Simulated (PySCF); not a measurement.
**BiBr (triplet) at other levels of theory**

Starting from one script, swap the method and compare what comes out for BiBr (triplet).

Method: method and basis as typed in the scripts; program: PySCF 2.14.0.

4 further runs of the same task are left out: 1 for a known fault of the program, 3 that didn't finish.

### Step 1. The system as given

BiBr (triplet): 2 atoms, charge 0, spin multiplicity 3.

Bond lengths: Bi1–Br2 2.575 Å.

### Step 2. The run that the others are compared with

input.py reads:

```python
from pyscf import gto, scf, mp

mol = gto.M(
    atom='Bi 0 0 0; Br 0 0 2.575',
    basis='crenbl',
    ecp={'Bi': 'crenbl', 'Br': 'crenbl'},
    charge=0,
    spin=2,
    verbose=4,
)
mf = scf.UHF(mol)
mf.kernel()
mp.MP2(mf).kernel()
mf.dip_moment()
print('orbital energies (hartree):', [e[max(0, n-3):n+3].round(4) for e, n in zip(mf.mo_energy, mol.nelec)])
```

Started as:

```console
> OMP_NUM_THREADS=1 python input.py
```

Output:

```text
PySCF version 2.14.0

[INPUT] verbose = 4
[INPUT] num. atoms = 2
[INPUT] num. electrons = 32
[INPUT] charge = 0
[INPUT] spin (= nelec alpha-beta = 2S) = 2
[INPUT] symmetry False subgroup None
[INPUT] Mole.unit = angstrom
[INPUT] Symbol           X                Y                Z      unit          X                Y                Z       unit  Magmom
[INPUT]  1 Bi     0.000000000000   0.000000000000   0.000000000000 AA    0.000000000000   0.000000000000   0.000000000000 Bohr   0.0
[INPUT]  2 Br     0.000000000000   0.000000000000   2.575000000000 AA    0.000000000000   0.000000000000   4.866044770755 Bohr   0.0

nuclear repulsion = 52.4039568095534
number of shells = 20
number of NR pGTOs = 64
number of NR cGTOs = 64
basis = crenbl
ecp = {'Bi': 'crenbl', 'Br': 'crenbl'}

******** <class 'pyscf.scf.uhf.UHF'> ********
method = UHF
initial guess = minao
damping factor = 0
level_shift factor = 0
DIIS = <class 'pyscf.scf.diis.CDIIS'>
diis_start_cycle = 1
diis_space = 8
diis_damp = 0
SCF conv_tol = 1e-09
SCF conv_tol_grad = None
SCF max_cycles = 50
direct_scf = True
direct_scf_tol = 1e-13
number electrons alpha = 17  beta = 15
Set gradient conv threshold to 3.16228e-05
init E= -199.851229581167
[... the frontier-level lines of each cycle are left out ...]

cycle= 1 E= -223.052064864459  delta_E= -23.2  |g|= 1.24  |ddm|= 4.44
cycle= 2 E= -223.444907115942  delta_E= -0.393  |g|= 0.551  |ddm|= 2.27
cycle= 3 E= -223.554342890502  delta_E= -0.109  |g|= 0.0487  |ddm|= 0.722
cycle= 4 E= -223.557599401734  delta_E= -0.00326  |g|= 0.0198  |ddm|= 0.105
cycle= 5 E= -223.55837408496  delta_E= -0.000775  |g|= 0.0101  |ddm|= 0.0376
cycle= 6 E= -223.558720642761  delta_E= -0.000347  |g|= 0.00442  |ddm|= 0.0346
cycle= 7 E= -223.558797865815  delta_E= -7.72e-05  |g|= 0.00219  |ddm|= 0.0178
cycle= 8 E= -223.558821430951  delta_E= -2.36e-05  |g|= 0.00113  |ddm|= 0.0112
cycle= 9 E= -223.558828353137  delta_E= -6.92e-06  |g|= 0.000558  |ddm|= 0.00681
cycle= 10 E= -223.558830218243  delta_E= -1.87e-06  |g|= 0.000137  |ddm|= 0.00484
cycle= 11 E= -223.558830302607  delta_E= -8.44e-08  |g|= 2.77e-05  |ddm|= 0.00114
cycle= 12 E= -223.558830304537  delta_E= -1.93e-09  |g|= 9.36e-06  |ddm|= 0.000138
cycle= 13 E= -223.55883030471  delta_E= -1.73e-10  |g|= 3.23e-06  |ddm|= 3.74e-05
Extra cycle  E= -223.558830304725  delta_E= -1.46e-11  |g|= 1.66e-06  |ddm|= 7.82e-06
converged SCF energy = -223.558830304725  <S^2> = 2.0190584  2S+1 = 3.0126788

******** <class 'pyscf.mp.ump2.UMP2'> ********
nocc = (np.int64(17), np.int64(15)), nmo = (64, 64)
E(UMP2) = -224.031872666693  E_corr = -0.473042361968475
E(SCS-UMP2) = -223.994355181998  E_corr = -0.435524877272914
E_corr(same-spin) = -0.152453027410679
E_corr(oppo-spin) = -0.320589334557796
Dipole moment(X, Y, Z, Debye): -0.00000,  0.00000, -3.60240
orbital energies (hartree): [array([-0.4249, -0.3248, -0.3248,  0.0279,  0.146 ,  0.146 ]), array([-0.4135, -0.4067, -0.4067,  0.0134,  0.0134,  0.0579])]
```

It took 1.6 s on 1 thread of Arm Neoverse V1, shared host; peak memory 0.16 GiB.

Base result: E(SCF) = -223.558830 Eh, 13 cycles, E(MP2) − E(SCF) = -0.47304 Eh, ⟨S²⟩ = 2.019, μ = 3.60 D (of the SCF density).

The bond length is a typed value, not an optimised one. The triplet is typed in the script; nothing here shows that it is the ground state.

### Step 3. 0.5*hf+0.5*b88,lyp (UKS)

Run 1 changes functional: none (Hartree–Fock) → 0.5*hf+0.5*b88,lyp; SCF type: UHF → UKS; step after the SCF: mp2 → analyze.

input.py, as its differences from that of step 2:

```diff
@@ -1,2 +1,2 @@
-from pyscf import gto, scf, mp
+from pyscf import gto, dft
 
@@ -10,5 +10,5 @@
 )
-mf = scf.UHF(mol)
+mf = dft.UKS(mol, xc='0.5*hf+0.5*b88,lyp')
 mf.kernel()
-mp.MP2(mf).kernel()
+mf.mulliken_pop()
 mf.dip_moment()
```

Started as:

```console
> OMP_NUM_THREADS=1 python input.py
```

Output:

```text
PySCF version 2.14.0

[INPUT] verbose = 4
[INPUT] num. atoms = 2
[INPUT] num. electrons = 32
[INPUT] charge = 0
[INPUT] spin (= nelec alpha-beta = 2S) = 2
[INPUT] symmetry False subgroup None
[INPUT] Mole.unit = angstrom
[INPUT] Symbol           X                Y                Z      unit          X                Y                Z       unit  Magmom
[INPUT]  1 Bi     0.000000000000   0.000000000000   0.000000000000 AA    0.000000000000   0.000000000000   0.000000000000 Bohr   0.0
[INPUT]  2 Br     0.000000000000   0.000000000000   2.575000000000 AA    0.000000000000   0.000000000000   4.866044770755 Bohr   0.0

nuclear repulsion = 52.4039568095534
number of shells = 20
number of NR pGTOs = 64
number of NR cGTOs = 64
basis = crenbl
ecp = {'Bi': 'crenbl', 'Br': 'crenbl'}

******** <class 'pyscf.dft.uks.UKS'> ********
method = UKS
initial guess = minao
damping factor = 0
level_shift factor = 0
DIIS = <class 'pyscf.scf.diis.CDIIS'>
diis_start_cycle = 1
diis_space = 8
diis_damp = 0
SCF conv_tol = 1e-09
SCF conv_tol_grad = None
SCF max_cycles = 50
direct_scf = True
direct_scf_tol = 1e-13
number electrons alpha = 17  beta = 15
XC library pyscf.dft.libxc version 7.0.0
    S. Lehtola, C. Steigemann, M. J.T. Oliveira, and M. A.L. Marques.,  SoftwareX 7, 1–5 (2018)
XC functionals = 0.5*hf+0.5*b88,lyp
    A. D. Becke.,  Phys. Rev. A 38, 3098 (1988)
    C. Lee, W. Yang, and R. G. Parr.,  Phys. Rev. B 37, 785 (1988)
    B. Miehlich, A. Savin, H. Stoll, and H. Preuss.,  Chem. Phys. Lett. 157, 200 (1989)
radial grids:
    Treutler-Ahlrichs [JCP 102, 346 (1995); DOI:10.1063/1.469408] (M4) radial grids

becke partition: Becke, JCP 88, 2547 (1988); DOI:10.1063/1.454033
pruning grids: <function nwchem_prune>
grids dens level: 3
symmetrized grids: False
atomic radii adjust function: <function treutler_atomic_radii_adjust>
small_rho_cutoff = 0
Set gradient conv threshold to 3.16228e-05
tot grids = 43872
init E= -203.325157274858
[... the frontier-level lines of each cycle are left out ...]

cycle= 1 E= -225.842880864481  delta_E= -22.5  |g|= 1.42  |ddm|= 4.31
cycle= 2 E= -226.231352925658  delta_E= -0.388  |g|= 0.969  |ddm|= 3.73
cycle= 3 E= -226.676518108608  delta_E= -0.445  |g|= 0.0891  |ddm|= 1.62
cycle= 4 E= -226.681196914974  delta_E= -0.00468  |g|= 0.0423  |ddm|= 0.181
cycle= 5 E= -226.682341976601  delta_E= -0.00115  |g|= 0.00772  |ddm|= 0.0634
cycle= 6 E= -226.682494719271  delta_E= -0.000153  |g|= 0.00316  |ddm|= 0.0227
cycle= 7 E= -226.682518030475  delta_E= -2.33e-05  |g|= 0.00105  |ddm|= 0.011
cycle= 8 E= -226.682520050266  delta_E= -2.02e-06  |g|= 0.000333  |ddm|= 0.00262
cycle= 9 E= -226.682520466031  delta_E= -4.16e-07  |g|= 0.000109  |ddm|= 0.00156
cycle= 10 E= -226.682520507815  delta_E= -4.18e-08  |g|= 4.01e-05  |ddm|= 0.000491
cycle= 11 E= -226.68252051324  delta_E= -5.43e-09  |g|= 1.39e-05  |ddm|= 0.000197
cycle= 12 E= -226.682520513643  delta_E= -4.03e-10  |g|= 2.47e-06  |ddm|= 5.97e-05
Extra cycle  E= -226.68252051365  delta_E= -7.39e-12  |g|= 1.45e-06  |ddm|= 7.09e-06
converged SCF energy = -226.68252051365  <S^2> = 2.0047633  2S+1 = 3.0031739
 ** Mulliken pop       alpha | beta **
pop of  0 Bi 6s       -0.31638 | -0.32859
pop of  0 Bi 7s        0.71936 | 0.75958
pop of  0 Bi 8s        0.58952 | 0.56092
pop of  0 Bi 6px      -0.04187 | -0.00135
pop of  0 Bi 6py      -0.04187 | -0.00135
pop of  0 Bi 6pz      -0.01474 | -0.01271
pop of  0 Bi 7px       0.55000 | 0.02046
pop of  0 Bi 7py       0.55000 | 0.02046
pop of  0 Bi 7pz       0.21302 | 0.18631
pop of  0 Bi 8px       0.49236 | 0.03568
pop of  0 Bi 8py       0.49236 | 0.03568
pop of  0 Bi 8pz       0.08962 | 0.07901
pop of  0 Bi 5dxy      0.54538 | 0.55760
pop of  0 Bi 5dyz      0.54790 | 0.55505
pop of  0 Bi 5dz^2     0.54982 | 0.55539
pop of  0 Bi 5dxz      0.54790 | 0.55505
pop of  0 Bi 5dx2-y2    0.54538 | 0.55760
pop of  0 Bi 6dxy      0.40093 | 0.39872
pop of  0 Bi 6dyz      0.40099 | 0.39936
pop of  0 Bi 6dz^2     0.39945 | 0.39825
pop of  0 Bi 6dxz      0.40099 | 0.39936
pop of  0 Bi 6dx2-y2    0.40093 | 0.39872
pop of  0 Bi 7dxy      0.05342 | 0.04364
pop of  0 Bi 7dyz      0.05648 | 0.05120
pop of  0 Bi 7dz^2     0.06994 | 0.06392
pop of  0 Bi 7dxz      0.05648 | 0.05120
pop of  0 Bi 7dx2-y2    0.05342 | 0.04364
pop of  0 Bi 8dxy      0.00028 | 0.00005
pop of  0 Bi 8dyz      0.01879 | 0.01685
pop of  0 Bi 8dz^2     0.00183 | 0.00078
pop of  0 Bi 8dxz      0.01879 | 0.01685
pop of  0 Bi 8dx2-y2    0.00028 | 0.00005
pop of  1 Br 4s       -0.22667 | -0.22588
pop of  1 Br 5s        0.64498 | 0.64287
pop of  1 Br 6s        0.56613 | 0.56526
pop of  1 Br 4px      -0.01657 | -0.01503
pop of  1 Br 4py      -0.01657 | -0.01503
pop of  1 Br 4pz      -0.01229 | -0.01296
pop of  1 Br 5px       0.51321 | 0.46941
pop of  1 Br 5py       0.51321 | 0.46941
pop of  1 Br 5pz       0.39403 | 0.41303
pop of  1 Br 6px       0.47875 | 0.46844
pop of  1 Br 6py       0.47875 | 0.46844
pop of  1 Br 6pz       0.33293 | 0.35536
pop of  1 Br 3dxy      0.01592 | 0.01593
pop of  1 Br 3dyz      0.01591 | 0.01591
pop of  1 Br 3dz^2     0.01589 | 0.01589
pop of  1 Br 3dxz      0.01591 | 0.01591
pop of  1 Br 3dx2-y2    0.01592 | 0.01593
pop of  1 Br 4dxy      0.19151 | 0.19161
pop of  1 Br 4dyz      0.19132 | 0.19135
pop of  1 Br 4dz^2     0.19109 | 0.19111
pop of  1 Br 4dxz      0.19132 | 0.19135
pop of  1 Br 4dx2-y2    0.19151 | 0.19161
pop of  1 Br 5dxy      0.49650 | 0.49677
pop of  1 Br 5dyz      0.49620 | 0.49628
pop of  1 Br 5dz^2     0.49581 | 0.49585
pop of  1 Br 5dxz      0.49620 | 0.49628
pop of  1 Br 5dx2-y2    0.49650 | 0.49677
pop of  1 Br 6dxy      0.29605 | 0.29568
pop of  1 Br 6dyz      0.29653 | 0.29639
pop of  1 Br 6dz^2     0.29667 | 0.29660
pop of  1 Br 6dxz      0.29653 | 0.29639
pop of  1 Br 6dx2-y2    0.29605 | 0.29568
In total            17.00000 | 15.00000
 ** Mulliken atomic charges   ( Nelec_alpha | Nelec_beta ) **
charge of  0Bi =      0.23184  (     8.35076      6.41740 )
charge of  1Br =     -0.23184  (     8.64924      8.58260 )
Dipole moment(X, Y, Z, Debye): -0.00000, -0.00000, -3.22627
orbital energies (hartree): [array([-0.3574, -0.2502, -0.2502, -0.0396,  0.0951,  0.0951]), array([-0.3628, -0.3411, -0.3411, -0.08  , -0.08  , -0.0247])]
```

Wall time 4.5 s (1 thread of Arm Neoverse V1, shared host); peak memory 0.24 GiB.

Outcome: E(SCF) = -226.682521 Eh, 12 cycles, ⟨S²⟩ = 2.005, μ = 3.23 D.

### Step 4. Population analysis

Run 2 changes step after the SCF: mp2 → analyze.

input.py, as its differences from that of step 2:

```diff
@@ -1,2 +1,2 @@
-from pyscf import gto, scf, mp
+from pyscf import gto, scf
 
@@ -12,3 +12,3 @@
 mf.kernel()
-mp.MP2(mf).kernel()
+mf.mulliken_pop()
 mf.dip_moment()
```

Started as:

```console
> OMP_NUM_THREADS=1 python input.py
```

Output:

```text
PySCF version 2.14.0

[INPUT] verbose = 4
[INPUT] num. atoms = 2
[INPUT] num. electrons = 32
[INPUT] charge = 0
[INPUT] spin (= nelec alpha-beta = 2S) = 2
[INPUT] symmetry False subgroup None
[INPUT] Mole.unit = angstrom
[INPUT] Symbol           X                Y                Z      unit          X                Y                Z       unit  Magmom
[INPUT]  1 Bi     0.000000000000   0.000000000000   0.000000000000 AA    0.000000000000   0.000000000000   0.000000000000 Bohr   0.0
[INPUT]  2 Br     0.000000000000   0.000000000000   2.575000000000 AA    0.000000000000   0.000000000000   4.866044770755 Bohr   0.0

nuclear repulsion = 52.4039568095534
number of shells = 20
number of NR pGTOs = 64
number of NR cGTOs = 64
basis = crenbl
ecp = {'Bi': 'crenbl', 'Br': 'crenbl'}

******** <class 'pyscf.scf.uhf.UHF'> ********
method = UHF
initial guess = minao
damping factor = 0
level_shift factor = 0
DIIS = <class 'pyscf.scf.diis.CDIIS'>
diis_start_cycle = 1
diis_space = 8
diis_damp = 0
SCF conv_tol = 1e-09
SCF conv_tol_grad = None
SCF max_cycles = 50
direct_scf = True
direct_scf_tol = 1e-13
number electrons alpha = 17  beta = 15
Set gradient conv threshold to 3.16228e-05
init E= -199.851229581167
[... the frontier-level lines of each cycle are left out ...]

cycle= 1 E= -223.052064864459  delta_E= -23.2  |g|= 1.24  |ddm|= 4.44
cycle= 2 E= -223.444907115942  delta_E= -0.393  |g|= 0.551  |ddm|= 2.27
cycle= 3 E= -223.554342890502  delta_E= -0.109  |g|= 0.0487  |ddm|= 0.722
cycle= 4 E= -223.557599401734  delta_E= -0.00326  |g|= 0.0198  |ddm|= 0.105
cycle= 5 E= -223.55837408496  delta_E= -0.000775  |g|= 0.0101  |ddm|= 0.0376
cycle= 6 E= -223.558720642761  delta_E= -0.000347  |g|= 0.00442  |ddm|= 0.0346
cycle= 7 E= -223.558797865815  delta_E= -7.72e-05  |g|= 0.00219  |ddm|= 0.0178
cycle= 8 E= -223.558821430951  delta_E= -2.36e-05  |g|= 0.00113  |ddm|= 0.0112
cycle= 9 E= -223.558828353137  delta_E= -6.92e-06  |g|= 0.000558  |ddm|= 0.00681
cycle= 10 E= -223.558830218243  delta_E= -1.87e-06  |g|= 0.000137  |ddm|= 0.00484
cycle= 11 E= -223.558830302607  delta_E= -8.44e-08  |g|= 2.77e-05  |ddm|= 0.00114
cycle= 12 E= -223.558830304537  delta_E= -1.93e-09  |g|= 9.36e-06  |ddm|= 0.000138
cycle= 13 E= -223.55883030471  delta_E= -1.73e-10  |g|= 3.23e-06  |ddm|= 3.74e-05
Extra cycle  E= -223.558830304725  delta_E= -1.46e-11  |g|= 1.66e-06  |ddm|= 7.82e-06
converged SCF energy = -223.558830304725  <S^2> = 2.0190584  2S+1 = 3.0126788
 ** Mulliken pop       alpha | beta **
pop of  0 Bi 6s       -0.30742 | -0.33162
pop of  0 Bi 7s        0.69208 | 0.77222
pop of  0 Bi 8s        0.60354 | 0.54488
pop of  0 Bi 6px      -0.04376 | -0.00066
pop of  0 Bi 6py      -0.04376 | -0.00066
pop of  0 Bi 6pz      -0.01640 | -0.01159
pop of  0 Bi 7px       0.59893 | 0.01082
pop of  0 Bi 7py       0.59893 | 0.01082
pop of  0 Bi 7pz       0.24157 | 0.17698
pop of  0 Bi 8px       0.44555 | 0.02110
pop of  0 Bi 8py       0.44555 | 0.02110
pop of  0 Bi 8pz       0.10260 | 0.06808
pop of  0 Bi 5dxy      0.52810 | 0.55090
pop of  0 Bi 5dyz      0.53328 | 0.54701
pop of  0 Bi 5dz^2     0.53622 | 0.54729
pop of  0 Bi 5dxz      0.53328 | 0.54701
pop of  0 Bi 5dx2-y2    0.52810 | 0.55090
pop of  0 Bi 6dxy      0.40580 | 0.40327
pop of  0 Bi 6dyz      0.40595 | 0.40385
pop of  0 Bi 6dz^2     0.40410 | 0.40257
pop of  0 Bi 6dxz      0.40595 | 0.40385
pop of  0 Bi 6dx2-y2    0.40580 | 0.40327
pop of  0 Bi 7dxy      0.06550 | 0.04581
pop of  0 Bi 7dyz      0.06506 | 0.05368
pop of  0 Bi 7dz^2     0.08107 | 0.06851
pop of  0 Bi 7dxz      0.06506 | 0.05368
pop of  0 Bi 7dx2-y2    0.06550 | 0.04581
pop of  0 Bi 8dxy      0.00061 | 0.00004
pop of  0 Bi 8dyz      0.01628 | 0.01397
pop of  0 Bi 8dz^2     0.00320 | 0.00071
pop of  0 Bi 8dxz      0.01628 | 0.01397
pop of  0 Bi 8dx2-y2    0.00061 | 0.00004
pop of  1 Br 4s       -0.21886 | -0.21801
pop of  1 Br 5s        0.61327 | 0.61179
pop of  1 Br 6s        0.58784 | 0.58635
pop of  1 Br 4px      -0.01635 | -0.01534
pop of  1 Br 4py      -0.01635 | -0.01534
pop of  1 Br 4pz      -0.01127 | -0.01320
pop of  1 Br 5px       0.51699 | 0.48793
pop of  1 Br 5py       0.51699 | 0.48793
pop of  1 Br 5pz       0.37057 | 0.42753
pop of  1 Br 6px       0.47812 | 0.47775
pop of  1 Br 6py       0.47812 | 0.47775
pop of  1 Br 6pz       0.31849 | 0.36815
pop of  1 Br 3dxy      0.01576 | 0.01577
pop of  1 Br 3dyz      0.01575 | 0.01574
pop of  1 Br 3dz^2     0.01573 | 0.01572
pop of  1 Br 3dxz      0.01575 | 0.01574
pop of  1 Br 3dx2-y2    0.01576 | 0.01577
pop of  1 Br 4dxy      0.18813 | 0.18822
pop of  1 Br 4dyz      0.18798 | 0.18793
pop of  1 Br 4dz^2     0.18774 | 0.18765
pop of  1 Br 4dxz      0.18798 | 0.18793
pop of  1 Br 4dx2-y2    0.18813 | 0.18822
pop of  1 Br 5dxy      0.49379 | 0.49404
pop of  1 Br 5dyz      0.49364 | 0.49350
pop of  1 Br 5dz^2     0.49324 | 0.49300
pop of  1 Br 5dxz      0.49364 | 0.49350
pop of  1 Br 5dx2-y2    0.49379 | 0.49404
pop of  1 Br 6dxy      0.30231 | 0.30196
pop of  1 Br 6dyz      0.30257 | 0.30273
pop of  1 Br 6dz^2     0.30269 | 0.30298
pop of  1 Br 6dxz      0.30257 | 0.30273
pop of  1 Br 6dx2-y2    0.30231 | 0.30196
In total            17.00000 | 15.00000
 ** Mulliken atomic charges   ( Nelec_alpha | Nelec_beta ) **
charge of  0Bi =      0.27922  (     8.38318      6.33760 )
charge of  1Br =     -0.27922  (     8.61682      8.66240 )
Dipole moment(X, Y, Z, Debye): -0.00000,  0.00000, -3.60240
orbital energies (hartree): [array([-0.4249, -0.3248, -0.3248,  0.0279,  0.146 ,  0.146 ]), array([-0.4135, -0.4067, -0.4067,  0.0134,  0.0134,  0.0579])]
```

Wall time 1.1 s (1 thread of Arm Neoverse V1, shared host).

This run: E(SCF) = -223.558830 Eh (no change), 13 cycles, ⟨S²⟩ = 2.019, μ = 3.60 D.

### Step 5. SCF alone

Run 3 changes step after the SCF: mp2 → none.

input.py, as its differences from that of step 2:

```diff
@@ -1,2 +1,2 @@
-from pyscf import gto, scf, mp
+from pyscf import gto, scf
 
@@ -12,3 +12,2 @@
 mf.kernel()
-mp.MP2(mf).kernel()
 mf.dip_moment()
```

Started as:

```console
> OMP_NUM_THREADS=1 python input.py
```

Output:

```text
PySCF version 2.14.0

[INPUT] verbose = 4
[INPUT] num. atoms = 2
[INPUT] num. electrons = 32
[INPUT] charge = 0
[INPUT] spin (= nelec alpha-beta = 2S) = 2
[INPUT] symmetry False subgroup None
[INPUT] Mole.unit = angstrom
[INPUT] Symbol           X                Y                Z      unit          X                Y                Z       unit  Magmom
[INPUT]  1 Bi     0.000000000000   0.000000000000   0.000000000000 AA    0.000000000000   0.000000000000   0.000000000000 Bohr   0.0
[INPUT]  2 Br     0.000000000000   0.000000000000   2.575000000000 AA    0.000000000000   0.000000000000   4.866044770755 Bohr   0.0

nuclear repulsion = 52.4039568095534
number of shells = 20
number of NR pGTOs = 64
number of NR cGTOs = 64
basis = crenbl
ecp = {'Bi': 'crenbl', 'Br': 'crenbl'}

******** <class 'pyscf.scf.uhf.UHF'> ********
method = UHF
initial guess = minao
damping factor = 0
level_shift factor = 0
DIIS = <class 'pyscf.scf.diis.CDIIS'>
diis_start_cycle = 1
diis_space = 8
diis_damp = 0
SCF conv_tol = 1e-09
SCF conv_tol_grad = None
SCF max_cycles = 50
direct_scf = True
direct_scf_tol = 1e-13
number electrons alpha = 17  beta = 15
Set gradient conv threshold to 3.16228e-05
init E= -199.851229581167
[... the frontier-level lines of each cycle are left out ...]

cycle= 1 E= -223.052064864459  delta_E= -23.2  |g|= 1.24  |ddm|= 4.44
cycle= 2 E= -223.444907115942  delta_E= -0.393  |g|= 0.551  |ddm|= 2.27
cycle= 3 E= -223.554342890502  delta_E= -0.109  |g|= 0.0487  |ddm|= 0.722
cycle= 4 E= -223.557599401734  delta_E= -0.00326  |g|= 0.0198  |ddm|= 0.105
cycle= 5 E= -223.55837408496  delta_E= -0.000775  |g|= 0.0101  |ddm|= 0.0376
cycle= 6 E= -223.558720642761  delta_E= -0.000347  |g|= 0.00442  |ddm|= 0.0346
cycle= 7 E= -223.558797865815  delta_E= -7.72e-05  |g|= 0.00219  |ddm|= 0.0178
cycle= 8 E= -223.558821430951  delta_E= -2.36e-05  |g|= 0.00113  |ddm|= 0.0112
cycle= 9 E= -223.558828353137  delta_E= -6.92e-06  |g|= 0.000558  |ddm|= 0.00681
cycle= 10 E= -223.558830218243  delta_E= -1.87e-06  |g|= 0.000137  |ddm|= 0.00484
cycle= 11 E= -223.558830302607  delta_E= -8.44e-08  |g|= 2.77e-05  |ddm|= 0.00114
cycle= 12 E= -223.558830304537  delta_E= -1.93e-09  |g|= 9.36e-06  |ddm|= 0.000138
cycle= 13 E= -223.55883030471  delta_E= -1.73e-10  |g|= 3.23e-06  |ddm|= 3.74e-05
Extra cycle  E= -223.558830304725  delta_E= -1.46e-11  |g|= 1.66e-06  |ddm|= 7.82e-06
converged SCF energy = -223.558830304725  <S^2> = 2.0190584  2S+1 = 3.0126788
Dipole moment(X, Y, Z, Debye): -0.00000,  0.00000, -3.60240
orbital energies (hartree): [array([-0.4249, -0.3248, -0.3248,  0.0279,  0.146 ,  0.146 ]), array([-0.4135, -0.4067, -0.4067,  0.0134,  0.0134,  0.0579])]
```

Run time: 1.1 s. Hardware: 1 thread of Arm Neoverse V1, shared host.

Outcome: E(SCF) = -223.558830 Eh (no change), 13 cycles, ⟨S²⟩ = 2.019, μ = 3.60 D.

### Step 6. Side by side

```
                     run  E(SCF) (hartree)  from base (eV)  cycles  gap, α spin (eV)  SCF dipole (D)               after the SCF
                    base       -223.558830               0      13              9.60            3.60  MP2 correlation -12.872 eV
0.5*hf+0.5*b88,lyp (UKS)       -226.682521  not comparable      12              5.73            3.23                         n/a
     population analysis       -223.558830          0.0000      13              9.60            3.60                         n/a
               SCF alone       -223.558830          0.0000      13              9.60            3.60                         n/a
```

Wall time on 1 thread of Arm Neoverse V1, shared host, start-up included: base 1.6 s; 0.5*hf+0.5*b88,lyp (UKS) 4.5 s; population analysis 1.1 s; SCF alone 1.1 s.

In words: Total energies of different functionals can't be compared with each other; differences within one functional can.
